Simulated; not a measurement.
# KF: what changed settings do, part 2 of 2

The task: vary one input for KF at random, run each variation, and where one fails, undo its changes one group at a time.

DFT PBE, scalar-relativistic, plane waves, PAW for the reference; the trials change it, as their inputs show.

These settings were drawn at random to show what each does; none of the numbers is a converged property of the crystal.

The input of step 2, to which the differences refer:

```yaml
crystal:
  lattice:
    - [0.0, 2.654413405, 2.654413405]
    - [2.654413405, 0.0, 2.654413405]
    - [2.654413405, 2.654413405, 0.0]
  atoms:
    - { symbol: K, position: [0.0, 0.0, 0.0] }
    - { symbol: F, position: [0.5, 0.5, 0.5] }
basis:
  ecutwfc: 420
kpoints:
  mp_grid: { grid: [8, 8, 8] }
hamiltonian:
  xc: pbe
scf:
  occupations: { method: gaussian, width: 0.1 }
output:
  forces: true
  stress: true
  eigenvalues: true
```

## Step 8: Trial 6

Input file input.yaml:

```yaml
crystal:
  lattice:
    - [0.0, 2.654413405, 2.654413405]
    - [2.654413405, 0.0, 2.654413405]
    - [2.654413405, 2.654413405, 0.0]
  atoms:
    - { symbol: K, position: [0.978, 0.507, 0.077] }
    - { symbol: F, position: [1.478, 1.007, 0.577] }
basis:
  ecutwfc: 420
kpoints:
  mp_grid: { grid: [8, 8, 8] }
hamiltonian:
  xc: pbe
  hubbard: { sites: [{ species: F, l: p, u_eff: 1.0 }] }
scf:
  occupations: { method: fixed }
output:
  forces: true
  stress: true
  eigenvalues: true
```

The run is started by

```
$ dft run input.yaml --threads 1 --pin off --max-ram 2048MiB --backend cpu --events-out ev --progress --plain --runs-dir out
```

What it wrote, cut to the lines that bear on the results:

```text
[...]
SCF converged after 8 iterations
Free energy (F): -2348.711050 eV
[...]
E sigma→0 (E₀):  -2348.711050 eV
Fermi energy:    1.226657 eV
[...]
--- Forces (eV/Å), atoms counted from 1 ---
  atom   1  K     -0.00000000    -0.00000000     0.00000000
  atom   2  F      0.00000000    -0.00000000    -0.00000000
[...]
--- Stress (GPa, compression-positive) ---
        2.032011       0.000000       0.000000
        0.000000       2.032011       0.000000
        0.000000      -0.000000       2.032011
  P = ⅓ Tr σ = 2.0320 GPa (20.320 kbar)
--- Band table (eV; the first three rows and the last of 29) ---
  k-point 0: bands = ["-24.4854", "-16.9635", "-7.7243", "-7.7243", "-7.7243", "1.2267", "1.2267", "1.2267", "7.9024", "12.3260", "12.3260", "12.3260"]
[...]
Occupation matrices written to <dir>
```

Run time: 3.1 s. Hardware: 1 thread of Arm Neoverse N1, shared host; peak memory 0.3 GiB.

Under a U the state reached may not be the lowest.

## Step 9: Trial 7

input.yaml: that of step 2 with these lines changed.

```diff
@@ -16,2 +16,4 @@
   occupations: { method: gaussian, width: 0.1 }
+  max_iter: 3
+  convergence: { accept_max_iter: true }
 output:
```

The run is started by

```
$ dft run input.yaml --threads 1 --pin off --max-ram 2048MiB --backend cpu --events-out ev --progress --plain --runs-dir out
```

What it wrote:

```text
Warning: output.stress: scf.convergence.accept_max_iter lets an SCF close with its threshold on dr2 unmet. What such a close leaves in the stress no threshold then bounds, and a free energy that looks settled does not show it. To mend it, remove scf.convergence.accept_max_iter
settings of this run that can trade accuracy for cost: scf.convergence.accept_max_iter: true. Do not mix this run's numbers with those of runs without the same settings; the input reference describes each key
Warning: RAYON_NUM_THREADS=1 ignored (pool sized by the plan → 1); use --threads N
Engine: dft, aarch64-unknown-linux-gnu
Pseudopotentials: kind: paw
Pseudopotential: K, paw, valence charge 9, recommended cutoff 420 eV (normal), K.paw
Pseudopotential: F, paw, valence charge 7, recommended cutoff 420 eV (normal), F.paw
Functional definition: PBE
  parameter kappa = 0.804
  parameter beta = 0.06672455060314922
  exchange = pbe_x(kappa = kappa, mu = beta*pi^2/3)
  correlation = pbe_c(beta = beta)
Crystal: 2 atoms, lattice volume = 37.406 Å³
Basis set: ecut = 420 eV, 725 PW (Γ), exchange–correlation on 54×54×54 points (8 copies of the dense FFT grid, shifted against one another)
Bands: 12, of which v1, the nominal top of the filled ones, is band 8 counted from 1 (7 counted from 0)
Symmetry: 48 space group operations
Space group: Fm-3m (ITA 225), of the structure as read, at distance tolerance 3.3e-5 Å
k-points: 29 of 512
Non-local potential: K, projectors of the file, l = 0: 3, l = 1: 2, l = 2: 2
Non-local potential: F, projectors of the file, l = 0: 2, l = 1: 2, l = 2: 1
PAW form: soft (Blöchl's): semilocal exchange-correlation on the pseudo side does not see the compensation charge
PAW one-centre angular grid: K, 110 points (default); XC on 64 Gauss nodes
PAW one-centre angular grid: F, 110 points (default); XC on 64 Gauss nodes
Initial density: superposition of atomic densities (neutral atoms: chi_scale 0, normalization atom), corrected by the library's trained network
Initial wavefunctions: pseudopotential atomic-orbital guess
Functional: x = pbe(κ = 0.804, μ = 0.2195149727645171), c = pbe(β = 0.06672455060314922)
SCF iter   1: F=—  HF=-2348.787775 eV  |F-HF|=—  |Δ(HF+E_count)|=         —  Δρ=3.99e-4  dr2=4.44e-5  ethr=1.77e-3  ⟨swp⟩=4.0  Hψ=4303  notcnv=0
preconditioner: auto → none  [insulator: Δε(μ)=6.284 eV  Ē_g=17.678 eV  σ=0.100 eV  W_gap=1.00  n_scr=14 (ndim 8)  ℏωp=22.7 eV  f_vac=0.119  D(μ)=0.00/eV (n_scr^D=0)  ε∞_Penn≈2.7]
SCF iter   2: F=—  HF=-2348.787907 eV  |F-HF|=—  |Δ(HF+E_count)|=   1.31e-4  Δρ=3.36e-4  dr2=1.71e-5  ethr=2.78e-7  ⟨swp⟩=2.0  Hψ=1478  notcnv=0
SCF iter   3: F=-2348.787961 eV  HF=-2348.787931 eV  |F-HF|=2.97e-5  |Δ(HF+E_count)|=   2.46e-5  Δρ=1.18e-4  dr2=1.77e-6  ethr=1.07e-7  ⟨swp⟩=2.0  Hψ=1329  notcnv=0
stopped at the declared iteration budget: scf.max_iter = 3 spent with dr2 = 1.8e-6 eV against the standard gate 1.0e-7 eV (scf.convergence.accept_max_iter; the run is reported unconverged — every observable carries the unconverged density's error)
SCF 1 stopped at its iteration budget after 3 iterations (unconverged): F = -2348.787961 eV  dr2 = 1.77e-6
SCF stopped at the declared iteration budget after 3 iterations (unconverged)
Free energy (F): -2348.787961 eV
Harris-Foulkes:  -2348.787931 eV  (|F-HF|=2.97e-5)
Internal energy: -2348.787961 eV  (E = F + TS)
E sigma→0 (E₀):  -2348.787961 eV
Fermi energy:    4.745174 eV
--- Per-component energies (eV) ---
  E_band       = -122.548188
  E_kinetic    = 462.621341
  E_local      = -1100.905337  (includes V_loc(G=0)·N_el)
  E_nonlocal   = 85.982487
  E_hartree    = 396.852484
  E_xc         = -216.553320
  E_vxc        = -269.207665  (∫ρ·V_xc dr)
  E_paw        = -982.235250  (= ΣΔE_a)
  E_vpaw       = -94.749730  (= ΣTr[D̂ρ^β])
  E_aug_tail   = 0.002059  (compensation charges beyond the density's cutoff)
  E_ewald      = -994.552426
  E_smearing   = -0.000000  (= −TS)
  E_closure    = -0.000000  (closes the sum)
  Σ components = -2348.787961   (vs F -2348.787961, Δ=0.00e0)
--- Forces (eV/Å), atoms counted from 1 ---
  atom   1  K     -0.00000000     0.00000000     0.00000000
  atom   2  F     -0.00000000     0.00000000     0.00000000
  max |Σ_I F_I| component: 6.97e-26 eV/Å
--- Stress (GPa, compression-positive) ---
        2.112131       0.000000       0.000000
        0.000000       2.112131      -0.000000
        0.000000       0.000000       2.112131
  P = ⅓ Tr σ = 2.1121 GPa (21.121 kbar)
--- Band table (eV; the first three rows and the last of 29) ---
  k-point 0: bands = ["-24.4707", "-17.0631", "-7.7062", "-7.7062", "-7.7062", "1.6003", "1.6003", "1.6003", "7.8883", "12.3289", "12.3289", "12.3289"]
  k-point 1: bands = ["-24.4557", "-17.0773", "-7.7487", "-7.7118", "-7.7118", "1.4572", "1.5450", "1.5450", "8.3279", "12.0844", "12.5389", "12.5389"]
  k-point 2: bands = ["-24.4192", "-17.1118", "-7.8504", "-7.7253", "-7.7253", "1.1528", "1.4143", "1.4143", "9.4189", "11.7554", "13.0582", "13.0582"]
  k-point 28: bands = ["-24.3412", "-17.1124", "-8.1170", "-8.1170", "-7.7962", "1.1818", "1.4440", "1.4440", "11.4070", "11.4070", "12.8997", "15.0779"]
settings of this run that can trade accuracy for cost: scf.convergence.accept_max_iter: true. Do not mix this run's numbers with those of runs without the same settings; the input reference describes each key
```

Wall time 2.7 s (1 thread of Arm Neoverse N1, shared host); peak memory 0.31 GiB.

The run stops unconverged after 3 SCF iterations (the limit was accepted, so it prints numbers of an unconverged density).

With the SCF limits set back no drawn change is left, and the reference run shows that this converges.

## Step 10: Trial 8

Input file input.yaml:

```yaml
crystal:
  lattice:
    - [0.0, 2.654413405, 2.654413405]
    - [2.654413405, 0.0, 2.654413405]
    - [2.654413405, 2.654413405, 0.0]
  atoms:
    - { symbol: K, position: [0.0, 0.0, 0.0] }
    - { symbol: F, position: [0.5, 0.5, 0.5] }
total_charge: -1
basis:
  ecutwfc: 370
kpoints:
  mp_grid: { grid: [2, 2, 2] }
hamiltonian:
  xc: pbesol
scf:
  occupations: { method: fermi_dirac, width: "0.01 Ry" }
  n_extra_bands: 3
  mixing: { algorithm: anderson, ndim: 2 }
  algorithm: density_mixing
  convergence: { dr2_threshold: "1e-7 eV" }
  max_iter: 95
output:
  forces: true
  stress: true
  eigenvalues: true
```

The run is started by

```
$ dft run input.yaml --threads 1 --pin off --max-ram 2048MiB --backend cpu --events-out ev --progress --plain --runs-dir out
```

What it wrote, cut to the lines that bear on the results:

```text
Warning: basis.ecutwfc = 370 eV is below the records' recommended 420 eV, and the density's cutoff is lower with it unless basis.ecutrho_ratio is high enough to keep the records' density cutoff: compare with a run at a higher cutoff
Warning: output.stress: scf.convergence.dr2_threshold = 1e-7 eV (the SCF's general default) is looser than the 2e-10 eV advised for a printed stress (1e-10 eV for each atom of the cell: 2). What an SCF threshold leaves in a stress goes as its square root, and in the free energy as the [...]
Warning: RAYON_NUM_THREADS=1 ignored (pool sized by the plan → 1); use --threads N
scf.n_extra_bands = 3 over 9 filled bands (N_el = 17.0): the run solves 12 bands
[...]
Pseudopotentials: kind: paw
Pseudopotential: K, paw, valence charge 9, recommended cutoff 420 eV (normal), K.paw
Pseudopotential: F, paw, valence charge 7, recommended cutoff 420 eV (normal), F.paw
Functional definition: PBEsol
[...]
Crystal: 2 atoms, lattice volume = 37.406 Å³
Basis set: ecut = 370 eV, 609 PW (Γ), exchange–correlation on 48×48×48 points (8 copies of the dense FFT grid, shifted against one another)
[...]
Space group: Fm-3m (ITA 225), of the structure as read, at distance tolerance 3.3e-5 Å
k-points: 3 of 8
[...]
SCF iter   1: F=—  HF=-2314.475579 eV  |F-HF|=—  |Δ(HF+E_count)|=         —  Δρ=2.30e-1  dr2=1.58e1  ethr=1.77e-3  ⟨swp⟩=4.7  Hψ=189  notcnv=0
[...]
SCF iter  11: F=-2310.644164 eV  HF=-2310.644164 eV  |F-HF|=1.72e-8  |Δ(HF+E_count)|=   1.25e-7  Δρ=1.45e-5  dr2=4.33e-8  ethr=5.88e-10  ⟨swp⟩=4.0  Hψ=126  notcnv=0
[...]
SCF converged after 11 iterations
Stability not checked: this state was not tested for a lower state beside it, because the mixer in use, unlike msr1, does not test its closes by its own steps (another_mixer; see scf.mixing.algorithm and scf.lower_state_search)
Free energy (F): -2310.644164 eV
[...]
E sigma→0 (E₀):  -2310.626779 eV
Entropy (-TS):   -0.034769 eV (-17.385 meV/atom)
Fermi energy:    8.892902 eV
[...]
--- Forces (eV/Å), atoms counted from 1 ---
  atom   1  K      0.00000000     0.00000000    -0.00000000
  atom   2  F     -0.00000000     0.00000000     0.00000000
[...]
--- Stress (GPa, compression-positive) ---
      -17.127258      -0.000000      -0.000000
       -0.000000     -17.127258       0.000000
        0.000000      -0.000000     -17.127258
  P = ⅓ Tr σ = -17.1273 GPa (-171.273 kbar)
--- Band table (eV) ---
  k-point 0: bands = ["-24.5510", "-17.8887", "-7.8489", "-7.8489", "-7.8489", "0.6779", "0.6779", "0.6779", "6.2807", "11.4175", "11.4175", "11.4175"]
[...]
```

It took 0.87 s on 1 thread of Arm Neoverse N1, shared host; peak memory 0.29 GiB.

The run converges in 11 SCF iterations on 3 irreducible k-points: pressure -17.13 GPa (with the neutralising background of the charged cell), no gap on the mesh. It warns that the cutoff lies under the recommended one; that the typed SCF threshold is loose for the stress.

## Step 11: Results

What follows sums up all 2 parts.

| trial | keys drawn | first outcome | set back | last run, energy against the reference (per atom) | its CPU time |
| --- | --- | --- | --- | --- | --- |
| 1 | the functional | converged | none | n/a | 14 s |
| 2 | the wavefunction cutoff | converged | none | 5.82 eV | 0.91 s |
| 3 | the functional | refused | the functional | n/a | under 0.1 s |
| 4 | the band count, the dispersion correction, the wavefunction cutoff, the occupations, the solver | converged | none | n/a | 1.5 s |
| 5 | the SCF limits, the spin settings, the functional, the grid and accuracy keys | converged | none | n/a | 5.2 s |
| 6 | the Hubbard term, the structure, the occupations | converged | none | n/a | 3.1 s |
| 7 | the SCF limits | not converged | the SCF limits | n/a | 2.6 s |
| 8 | the band count, the charge, the wavefunction cutoff, the SCF limits, the k-points, the mixing, the occupations, the solver, the functional | converged | none | n/a | 0.84 s |

Of the 8 drawn inputs in this table 6 converged at once. Energies (at zero smearing) are compared only where functional, U, dispersion, potentials, charge, fields and number of atoms are the reference's. The inputs are trials, many of them unsound on purpose. Their numbers show the effect of the settings and aren't properties of the material.
